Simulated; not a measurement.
# SrC2: what changed settings do

Aim: change settings of a sound input for SrC2 at random, sound and unsound, see how each run ends, and step back from each failure until it runs.

Program: an electronic-structure code. Level of theory: DFT PBE, scalar-relativistic, plane waves, PAW for the reference; the trials change it, as their inputs show. These are calculated values, not measurements.

2 further runs of the same task are left out: 2 set aside as unsound or not needed.

**1. The system as given**

It takes space group I4/mmm (No. 139, tetragonal). Conventional cell: a = 4.114 Å, b = 4.114 Å, c = 6.766 Å, α = 90.00°, β = 90.00°, γ = 90.00°. Sr (site symmetry 4/mmm) has 10 C at 2.79 to 2.97 Å as nearest neighbours. Around C (site symmetry 4mm) lie 1 C at 1.19 Å.

As a file:

```
CELL_PARAMETERS angstrom
-2.05715 2.05715 3.38300
2.05715 -2.05715 3.38300
2.05715 2.05715 -3.38300
ATOMIC_POSITIONS crystal
Sr 0.00000 0.00000 0.00000
C 0.41200 0.41200 0.00000
C 0.58800 0.58800 0.00000
```

Source of the structure: the Crystallography Open Database. It is taken as it stands there.

**2. The reference input**

Contents of input.yaml:

```yaml
crystal:
  lattice:
    - [-2.05715, 2.05715, 3.383]
    - [2.05715, -2.05715, 3.383]
    - [2.05715, 2.05715, -3.383]
  atoms:
    - { symbol: Sr, position: [0.0, 0.0, 0.0] }
    - { symbol: C, position: [0.412, 0.412, 0.0] }
    - { symbol: C, position: [0.588, 0.588, 0.0] }
basis:
  ecutwfc: 420
kpoints:
  mp_grid: { grid: [6, 6, 6] }
hamiltonian:
  xc: pbe
scf:
  occupations: { method: gaussian, width: 0.1 }
output:
  forces: true
  stress: true
  eigenvalues: true
```


These settings were drawn at random to show what each does; none of the numbers is a converged property of the crystal. Energies are extrapolated to zero smearing. Many trials also carry a cap on SCF cycles, which stays when other changes are undone.

**3. Trial 1**

Contents of input.yaml:

```yaml
crystal:
  lattice:
    - [-1.9479083688, 1.9479083688, 3.2033512441]
    - [1.9479083688, -1.9479083688, 3.2033512441]
    - [1.9479083688, 1.9479083688, -3.2033512441]
  atoms:
    - { symbol: Sr, position: [0.0, 0.0, 0.0] }
    - { symbol: C, position: [0.412, 0.412, 0.0] }
    - { symbol: C, position: [0.588, 0.588, 0.0] }
basis:
  ecutwfc: 380
kpoints:
  mp_grid: { grid: [6, 6, 6] }
hamiltonian:
  xc: pbesol
scf:
  occupations: { method: cold, width: 0.015 }
output:
  forces: true
  stress: true
  eigenvalues: true
```

Command:

```console
$ dft run input.yaml --threads 1 --pin off --max-ram 1331MiB --backend cpu --events-out ev --progress --plain --runs-dir out
```

Log (excerpt; [...] marks lines left out):

```text
Warning: basis.ecutwfc = 380 eV is below the records' recommended 420 eV, and the density's cutoff is lower with it unless basis.ecutrho_ratio is high enough to keep the records' density cutoff: compare with a run at a higher cutoff
Warning: RAYON_NUM_THREADS=1 ignored (pool sized by the plan → 1); use --threads N
[...]
Pseudopotentials: kind: paw
Pseudopotential: Sr, paw, valence charge 10, recommended cutoff 420 eV (normal), Sr.paw
Pseudopotential: C, paw, valence charge 4, recommended cutoff 420 eV (normal), C.paw
Functional definition: PBEsol
[...]
Crystal: 3 atoms, lattice volume = 48.619 Å³
Basis set: ecut = 380 eV, 815 PW (Γ), exchange–correlation on 54×54×54 points (8 copies of the dense FFT grid, shifted against one another)
Bands: 13, of which v1, the nominal top of the filled ones, is band 9 counted from 1 (8 counted from 0)
Symmetry: 16 space group operations
Space group: I4/mmm (ITA 139), of the structure as read, at distance tolerance 3.6e-5 Å
k-points: 30 of 216
[...]
SCF iter   1: F=—  HF=-3984.310513 eV  |F-HF|=—  |Δ(HF+E_count)|=         —  Δρ=5.81e-3  dr2=1.55e-2  ethr=1.77e-3  ⟨swp⟩=7.9  Hψ=2926  notcnv=0
[...]
SCF iter   6: F=-3984.306544 eV  HF=-3984.306544 eV  |F-HF|=3.56e-10  |Δ(HF+E_count)|=   2.28e-8  S|Δr|=    0.00e0  Δρ=3.55e-6  dr2=4.13e-9  ethr=5.56e-10  ⟨swp⟩=7.0  Hψ=2001  notcnv=0
[...]
SCF converged after 6 iterations
Stability not checked: this state was not tested for a lower state beside it, because cold or Methfessel-Paxton smearing, or corrected tetrahedra, fill the levels in a way that the test cannot read (fill_not_monotonic; see scf.lower_state_search)
Free energy (F): -3984.306544 eV
[...]
E sigma→0 (E₀):  -3984.306544 eV
Fermi energy:    6.827138 eV
Step filling:    the computed levels leave a gap of 1.4584 eV = 97.2 smearing widths at the electron count; against every level under it full and every level over it empty, smearing changes F+E_penalty+E_count by +0.00e0 meV and its σ→0 estimate by +0.00e0 meV
[...]
--- Forces (eV/Å), atoms counted from 1 ---
  atom   1  Sr     0.00000000    -0.00000000    -0.00000000
  atom   2  C      0.00000000     0.00000000   -14.44946130
  atom   3  C     -0.00000000    -0.00000000    14.44946130
[...]
--- Stress (GPa, compression-positive) ---
        6.128126      -0.000000       0.000000
       -0.000000       6.128126      -0.000000
        0.000000       0.000000      64.103057
  P = ⅓ Tr σ = 25.4531 GPa (254.531 kbar)
--- Band table (eV; the first three rows and the last of 30) ---
  k-point 0: bands = ["-26.4451", "-8.4756", "-8.4756", "-8.3421", "-7.0868", "3.5846", "4.4102", "4.7112", "4.7112", "9.8474", "9.8474", "10.7111", "12.0934"]
[...]
```

Run time: 2.7 s. Hardware: 1 thread of an x86-64 CPU, shared host; peak memory 0.3 GiB.

The run converges in 6 SCF iterations on 30 irreducible k-points: pressure 25.45 GPa, largest force 14.449 eV/Å, gap between the k-points 1.46 eV. It warns that the cutoff lies under the recommended one.

**4. Trial 2**

Changes to input.yaml since step 2:

```diff
@@ -15,4 +15,6 @@
   xc: pbe
+  pseudopotentials: { kind: nc, frozen_core: stored }
 scf:
   occupations: { method: gaussian, width: 0.1 }
+  max_iter: 61
 output:
```

Command:

```console
$ dft run input.yaml --threads 1 --pin off --max-ram 1331MiB --backend cpu --events-out ev --progress --plain --runs-dir out
```

Log:

```text
Error: inconsistent input (hamiltonian.pseudopotentials.frozen_core, hamiltonian.pseudopotentials.kind): the key says how the frozen core of a PAW file is taken — remove the key, or set kind: paw or paw_fr
```

Wall time 0.03 s (1 thread, shared host); peak memory 0.05 GiB.

The program refuses the input.

With the potentials set back no drawn change is left, and the reference run shows that this converges.

**5. Trial 3**

Contents of input.yaml:

```yaml
crystal:
  lattice:
    - [-2.05715, 2.05715, 3.383]
    - [2.05715, -2.05715, 3.383]
    - [2.05715, 2.05715, -3.383]
  atoms:
    - { symbol: Sr, position: [0.693, 0.527, 0.039] }
    - { symbol: C, position: [1.105, 0.939, 0.039] }
    - { symbol: C, position: [1.281, 1.115, 0.039] }
basis:
  ecutwfc: 420
kpoints:
  mp_grid: { grid: [6, 6, 6] }
hamiltonian:
  xc: revpbe
scf:
  occupations: { method: gaussian, width: 0.1 }
output:
  forces: true
  stress: true
  eigenvalues: true
```

Command:

```console
$ dft run input.yaml --threads 1 --pin off --max-ram 1331MiB --backend cpu --events-out ev --progress --plain --runs-dir out
```

Log (excerpt; [...] marks lines left out):

```text
Warning: RAYON_NUM_THREADS=1 ignored (pool sized by the plan → 1); use --threads N
[...]
Pseudopotentials: kind: paw
Pseudopotential: Sr, paw, valence charge 10, recommended cutoff 420 eV (normal), Sr.paw
Pseudopotential: C, paw, valence charge 4, recommended cutoff 420 eV (normal), C.paw
Functional definition: revPBE
[...]
Crystal: 3 atoms, lattice volume = 57.266 Å³
Basis set: ecut = 420 eV, 1143 PW (Γ), exchange–correlation on 60×60×60 points (8 copies of the dense FFT grid, shifted against one another)
Bands: 13, of which v1, the nominal top of the filled ones, is band 9 counted from 1 (8 counted from 0)
Symmetry: 16 space group operations
Space group: I4/mmm (ITA 139), of the structure as read, at distance tolerance 3.9e-5 Å
k-points: 30 of 216
[...]
SCF iter   1: F=—  HF=-4052.612281 eV  |F-HF|=—  |Δ(HF+E_count)|=         —  Δρ=2.67e-3  dr2=4.39e-3  ethr=1.77e-3  ⟨swp⟩=6.5  Hψ=2747  notcnv=0
[...]
SCF iter   7: F=-4052.620151 eV  HF=-4052.620151 eV  |F-HF|=3.51e-9  |Δ(HF+E_count)|=   1.65e-8  Δρ=2.31e-6  dr2=4.60e-9  ethr=5.56e-10  ⟨swp⟩=7.9  Hψ=2183  notcnv=0
[...]
SCF converged after 7 iterations
Free energy (F): -4052.620151 eV
[...]
E sigma→0 (E₀):  -4052.620151 eV
Fermi energy:    5.769051 eV
[...]
--- Forces (eV/Å), atoms counted from 1 ---
  atom   1  Sr     0.00000000    -0.00000000     0.00000000
  atom   2  C      0.00000000    -0.00000000    -6.78249628
  atom   3  C     -0.00000000    -0.00000000     6.78249628
[...]
--- Stress (GPa, compression-positive) ---
        1.432005      -0.000000       0.000000
       -0.000000       1.432005      -0.000000
        0.000000      -0.000000      23.551760
  P = ⅓ Tr σ = 8.8053 GPa (88.053 kbar)
--- Band table (eV; the first three rows and the last of 30) ---
  k-point 0: bands = ["-28.5117", "-10.4975", "-10.4975", "-10.3737", "-7.9172", "2.6722", "2.7193", "3.7158", "3.7158", "8.6625", "8.6625", "9.5540", "10.3130"]
[...]
```

Wall time 3.3 s (1 thread of an x86-64 CPU, shared host); peak memory 0.32 GiB.

The run converges in 7 SCF iterations on 30 irreducible k-points: pressure 8.81 GPa, largest force 6.782 eV/Å, gap between the k-points 2.02 eV. Forces of this functional on these PAW sets can be off by 10 %.

**6. Trial 4**

Changes to input.yaml since step 2:

```diff
@@ -10,3 +10,4 @@
 basis:
-  ecutwfc: 420
+  ecutwfc: "27 Ry"
+  ecutrho_ratio: 12
 kpoints:
@@ -15,4 +16,5 @@
   xc: pbe
+  dispersion: d3bjatm
 scf:
-  occupations: { method: gaussian, width: 0.1 }
+  occupations: { method: tetrahedron_uncorrected }
 output:
```

Command:

```console
$ dft run input.yaml --threads 1 --pin off --max-ram 1331MiB --backend cpu --events-out ev --progress --plain --runs-dir out
```

Log:

```text
Warning: basis.ecutwfc = 367.353714320838 eV is below the records' recommended 420 eV, and the density's cutoff is lower with it unless basis.ecutrho_ratio is high enough to keep the records' density cutoff: compare with a run at a higher cutoff
Warning: RAYON_NUM_THREADS=1 ignored (pool sized by the plan → 1); use --threads N
Engine: dft, x86_64-unknown-linux-gnu
Pseudopotentials: kind: paw
Pseudopotential: Sr, paw, valence charge 10, recommended cutoff 420 eV (normal), Sr.paw
Pseudopotential: C, paw, valence charge 4, recommended cutoff 420 eV (normal), C.paw
Functional definition: PBE
  parameter kappa = 0.804
  parameter beta = 0.06672455060314922
  exchange = pbe_x(kappa = kappa, mu = beta*pi^2/3)
  correlation = pbe_c(beta = beta)
Crystal: 3 atoms, lattice volume = 57.266 Å³
Basis set: ecut = 367.353714320838 eV, 903 PW (Γ), exchange–correlation on 100×100×100 points (8 copies of the dense FFT grid, shifted against one another)
Bands: 13, of which v1, the nominal top of the filled ones, is band 9 counted from 1 (8 counted from 0)
Symmetry: 16 space group operations
Space group: I4/mmm (ITA 139), of the structure as read, at distance tolerance 3.9e-5 Å
k-points: 30 of 216
Non-local potential: Sr, projectors of the file, l = 0: 3, l = 1: 2, l = 2: 2
Non-local potential: C, projectors of the file, l = 0: 2, l = 1: 2, l = 2: 1
PAW form: soft (Blöchl's): semilocal exchange-correlation on the pseudo side does not see the compensation charge
PAW one-centre angular grid: Sr, 110 points (default); XC on 64 Gauss nodes
PAW one-centre angular grid: C, 110 points (default); XC on 64 Gauss nodes
Initial density: superposition of atomic densities (neutral atoms: chi_scale 0, normalization atom), corrected by the library's trained network
Initial wavefunctions: pseudopotential atomic-orbital guess
Functional: x = pbe(κ = 0.804, μ = 0.2195149727645171), c = pbe(β = 0.06672455060314922)
SCF iter   1: F=—  HF=-4046.270612 eV  |F-HF|=—  |Δ(HF+E_count)|=         —  Δρ=2.20e-3  dr2=9.18e-4  ethr=1.77e-3  ⟨swp⟩=7.8  Hψ=2869  notcnv=0
preconditioner: auto → none  [insulator: Δε(μ)=1.936 eV  Ē_g=14.032 eV  n_scr=14 (ndim 8)  ℏωp=19.6 eV  f_vac=0.000  ε∞_Penn≈3.0]
SCF iter   2: F=—  HF=-4046.275081 eV  |F-HF|=—  |Δ(HF+E_count)|=   4.47e-3  Δρ=1.23e-3  dr2=4.76e-4  ethr=5.10e-6  ⟨swp⟩=3.4  Hψ=1230  notcnv=0
SCF iter   3: F=—  HF=-4046.276069 eV  |F-HF|=—  |Δ(HF+E_count)|=   9.88e-4  Δρ=5.43e-4  dr2=7.43e-5  ethr=2.64e-6  ⟨swp⟩=2.8  Hψ=665  notcnv=0
SCF iter   4: F=—  HF=-4046.276389 eV  |F-HF|=—  |Δ(HF+E_count)|=   3.20e-4  Δρ=1.54e-4  dr2=1.98e-5  ethr=4.13e-7  ⟨swp⟩=2.4  Hψ=645  notcnv=0
SCF iter   5: F=—  HF=-4046.276386 eV  |F-HF|=—  |Δ(HF+E_count)|=   3.69e-6  Δρ=1.89e-5  dr2=2.02e-7  ethr=1.10e-7  ⟨swp⟩=2.3  Hψ=644  notcnv=0
SCF iter   6: F=-4046.276386 eV  HF=-4046.276386 eV  |F-HF|=1.07e-10  |Δ(HF+E_count)|=   1.90e-7  Δρ=5.95e-6  dr2=1.79e-8  ethr=5.56e-10  ⟨swp⟩=5.9  Hψ=1540  notcnv=0
SCF 1 converged in 6 iterations: F = -4046.276386 eV  dr2 = 1.79e-8
SCF converged after 6 iterations
Free energy (F): -4046.276386 eV
Harris-Foulkes:  -4046.276386 eV  (|F-HF|=1.07e-10)
Internal energy: -4046.276386 eV  (E = F + TS)
E sigma→0 (E₀):  -4046.276386 eV
Fermi energy:    4.644603 eV
--- Per-component energies (eV) ---
  E_band       = -113.158691
  E_kinetic    = 422.155123
  E_local      = -924.556175  (includes V_loc(G=0)·N_el)
  E_nonlocal   = 259.438765
  E_hartree    = 231.828558
  E_xc         = -269.008014
  E_vxc        = -280.173269  (∫ρ·V_xc dr)
  E_paw        = -2892.863045  (= ΣΔE_a)
  E_vpaw       = -53.679174  (= ΣTr[D̂ρ^β])
  E_aug_tail   = 0.000000  (compensation charges beyond the density's cutoff)
  E_ewald      = -872.794393
  E_disp       = -0.477205  (pairwise vdW)
  E_smearing   = -0.000000  (= −TS)
  E_closure    = -0.000000  (closes the sum)
  Σ components = -4046.276386   (vs F -4046.276386, Δ=0.00e0)
--- Forces (eV/Å), atoms counted from 1 ---
  atom   1  Sr     0.00000000     0.00000000    -0.00000000
  atom   2  C      0.00000000     0.00000000    -6.59240241
  atom   3  C     -0.00000000    -0.00000000     6.59240241
  max |Σ_I F_I| component: 2.66e-15 eV/Å
--- Stress (GPa, compression-positive) ---
       -1.332058      -0.000000       0.000000
       -0.000000      -1.332058       0.000000
        0.000000       0.000000      20.151593
  P = ⅓ Tr σ = 5.8292 GPa (58.292 kbar)
--- Band table (eV; the first three rows and the last of 30) ---
  k-point 0: bands = ["-28.5570", "-10.5439", "-10.5439", "-10.4227", "-7.9921", "2.5689", "2.6090", "3.6028", "3.6028", "8.5006", "8.5006", "9.3420", "10.1144"]
  k-point 1: bands = ["-28.5508", "-10.6739", "-10.5794", "-10.4379", "-7.8010", "2.3449", "2.4323", "3.4709", "3.4757", "7.8559", "9.5020", "10.2417", "10.7850"]
  k-point 2: bands = ["-28.5388", "-10.7778", "-10.6501", "-10.4693", "-7.7368", "2.2251", "2.3229", "3.3376", "3.7409", "6.9444", "11.5397", "11.6446", "12.2290"]
  k-point 29: bands = ["-28.5445", "-10.6283", "-10.5925", "-10.5925", "-7.8721", "1.3030", "3.2778", "3.2778", "4.6446", "8.1140", "10.7642", "12.0334", "12.1233"]
```

It took 3.7 s on 1 thread of an x86-64 CPU, shared host; peak memory 0.4 GiB.

The run converges in 6 SCF iterations on 30 irreducible k-points: pressure 5.83 GPa, largest force 6.592 eV/Å, gap between the k-points 1.94 eV. It warns that the cutoff lies under the recommended one.

**7. Trial 5**

Changes to input.yaml since step 2:

```diff
@@ -14,5 +14,6 @@
 hamiltonian:
-  xc: pbe
+  xc: blyp
 scf:
   occupations: { method: gaussian, width: 0.1 }
+  max_iter: 62
 output:
@@ -21 +22,4 @@
   eigenvalues: true
+relax:
+  adjacent_minimum: "off"
+  constraints: [{ sites: [0, 1, 2] }]
```

Command:

```console
$ dft run input.yaml --threads 1 --pin off --max-ram 1331MiB --backend cpu --events-out ev --progress --plain --runs-dir out
```

Log:

```text
Error: invalid value for `relax.constraints`: every degree of freedom is frozen — there is nothing to relax (a `cell:` block would make this a fixed-fractional-coordinate cell relaxation)
```

It took 0.29 s on 1 thread, shared host; peak memory 0.1 GiB.

The program refuses the input.

**8. Trial 5, with the task set back**

Changes to input.yaml since step 7:

```diff
@@ -22,4 +22 @@
   eigenvalues: true
-relax:
-  adjacent_minimum: "off"
-  constraints: [{ sites: [0, 1, 2] }]
```

Command:

```console
$ dft run input.yaml --threads 1 --pin off --max-ram 1331MiB --backend cpu --events-out ev --progress --plain --runs-dir out
```

Log (excerpt; [...] marks lines left out):

```text
[...]
SCF converged after 6 iterations
Free energy (F): -4060.616045 eV
[...]
E sigma→0 (E₀):  -4060.616045 eV
Fermi energy:    5.966721 eV
[...]
--- Forces (eV/Å), atoms counted from 1 ---
  atom   1  Sr     0.00000000    -0.00000000    -0.00000000
  atom   2  C      0.00000000    -0.00000000    -6.01891559
  atom   3  C     -0.00000000     0.00000000     6.01891559
[...]
--- Stress (GPa, compression-positive) ---
        1.879567      -0.000000       0.000000
       -0.000000       1.879567      -0.000000
        0.000000      -0.000000      21.242364
  P = ⅓ Tr σ = 8.3338 GPa (83.338 kbar)
--- Band table (eV; the first three rows and the last of 30) ---
  k-point 0: bands = ["-28.3425", "-10.3012", "-10.3012", "-10.1755", "-7.5562", "2.9100", "2.9480", "4.0108", "4.0108", "8.8640", "8.8640", "9.7095", "10.5054"]
[...]
```

It took 3 s on 1 thread of an x86-64 CPU, shared host; peak memory 0.32 GiB.

The run converges in 6 SCF iterations on 30 irreducible k-points: pressure 8.33 GPa, largest force 6.019 eV/Å, gap between the k-points 2.12 eV. Forces of this functional on these PAW sets can be off by 10 %.

**9. Trial 6**

Changes to input.yaml since step 2:

```diff
@@ -10,9 +10,12 @@
 basis:
-  ecutwfc: 420
+  ecutwfc: "15 Ry"
 kpoints:
-  mp_grid: { grid: [6, 6, 6] }
+  mp_grid: { grid: [2, 3, 7] }
 hamiltonian:
-  xc: pbe
+  xc: r2scan
 scf:
   occupations: { method: gaussian, width: 0.1 }
+  lower_state_search: standard
+  max_iter: 80
+  convergence: { dr2_threshold: "1e-9 eV" }
 output:
```

Command:

```console
$ dft run input.yaml --threads 1 --pin off --max-ram 1331MiB --backend cpu --events-out ev --progress --plain --runs-dir out
```

Log (excerpt; [...] marks lines left out):

```text
Warning: basis.ecutwfc = 204.08539684490998 eV is below the records' recommended 500 eV, and the density's cutoff is lower with it unless basis.ecutrho_ratio is high enough to keep the records' density cutoff: compare with a run at a higher cutoff
Warning: crystal.symmetry: narrowed to the stabiliser of the k-point mesh — unitary ops 16 → 2; excluded 14 operations that carry a point of the 2×3×7 mesh (shift [0, 0, 0]) off the mesh (the run samples exactly the mesh kpoints.mp_grid names, as under crystal.symmetry.detect: false, and [...]
Warning: output.stress: scf.convergence.dr2_threshold = 1e-9 eV is looser than the 3e-10 eV advised for a printed stress (1e-10 eV for each atom of the cell: 3). What an SCF threshold leaves in a stress goes as its square root, and in the free energy as the threshold itself, and one [...]
Warning: RAYON_NUM_THREADS=1 ignored (pool sized by the plan → 1); use --threads N
[...]
Pseudopotentials: kind: paw
Pseudopotential: Sr, paw, valence charge 10, recommended cutoff 500 eV (meta_gga), Sr.paw
Pseudopotential: C, paw, valence charge 4, recommended cutoff 500 eV (meta_gga), C.paw
Functional definition: r2SCAN
[...]
Crystal: 3 atoms, lattice volume = 57.266 Å³
Basis set: ecut = 204.08539684490998 eV, 371 PW (Γ), exchange–correlation on 96×96×96 points (64 copies of the dense FFT grid, shifted against one another)
Bands: 13, of which v1, the nominal top of the filled ones, is band 9 counted from 1 (8 counted from 0)
Symmetry: 2 space group operations
k-points: 22 of 42
[...]
SCF iter   1: F=-4055.780200 eV  HF=-4055.798376 eV  |F-HF|=1.82e-2  |Δ(HF+E_count)|=         —  Δρ=3.35e-2  dr2=2.57e-1  dr2_τ=2.82e-1  ethr=1.77e-3  ⟨swp⟩=5.1  Hψ=1837  notcnv=0
[...]
SCF iter   7: F=-4055.839841 eV  HF=-4055.839841 eV  |F-HF|=7.50e-11  |Δ(HF+E_count)|=  1.36e-10  Δρ=1.41e-6  dr2=7.62e-10  dr2_τ=5.42e-11  ethr=5.56e-12  ⟨swp⟩=4.0  Hψ=1311  notcnv=0
[...]
SCF converged after 7 iterations
Free energy (F): -4055.839841 eV
[...]
E sigma→0 (E₀):  -4055.839841 eV
Fermi energy:    5.676833 eV
[...]
--- Forces (eV/Å), atoms counted from 1 ---
  atom   1  Sr     0.00000000     0.00000000     0.00000000
  atom   2  C      0.03864776    -0.05747509    -5.58818479
  atom   3  C     -0.03864776     0.05747509     5.58818479
[...]
--- Stress (GPa, compression-positive) ---
       -0.729692      -0.354208      -0.208412
       -0.354208      -0.469838       0.267994
       -0.208412       0.267993      20.397795
  P = ⅓ Tr σ = 6.3994 GPa (63.994 kbar)
--- Band table (eV; the first three rows and the last of 22) ---
  k-point 0: bands = ["-29.9114", "-11.2526", "-11.2512", "-11.0964", "-9.3255", "1.9271", "2.4702", "3.4747", "3.4754", "8.7161", "8.7167", "9.6706", "10.5289"]
[...]
```

Run time: 4.9 s. Hardware: 1 thread of an x86-64 CPU, shared host; peak memory 0.33 GiB.

The run converges in 7 SCF iterations on 22 irreducible k-points: pressure 6.40 GPa, largest force 5.589 eV/Å, gap between the k-points 2.22 eV. It warns that the cutoff lies under the recommended one; that the mesh lowers the symmetry; that the typed SCF threshold is loose for the stress.

**10. The trials side by side**

| trial | keys drawn | first outcome | set back | last run, energy against the reference (per atom) | its CPU time |
| --- | --- | --- | --- | --- | --- |
| 1 | the structure, the wavefunction cutoff, the occupations, the functional | converged | none | n/a | 2.6 s |
| 2 | the potentials | refused | the potentials | n/a | under 0.1 s |
| 3 | the structure, the functional | converged | none | n/a | 3.1 s |
| 4 | the dispersion correction, the wavefunction cutoff, the occupations, the density cutoff | converged | none | n/a | 3.6 s |
| 5 | the task, the functional | refused | the task | n/a | 3 s |
| 6 | the wavefunction cutoff, the SCF limits, the k-points, the search for lower states, the functional | converged | none | n/a | 4.7 s |

Of the 6 drawn inputs in this table 4 converged at once. Energies (at zero smearing) are compared only where functional, U, dispersion, potentials, charge, fields and number of atoms are the reference's. Settings here are deliberately varied, not converged.
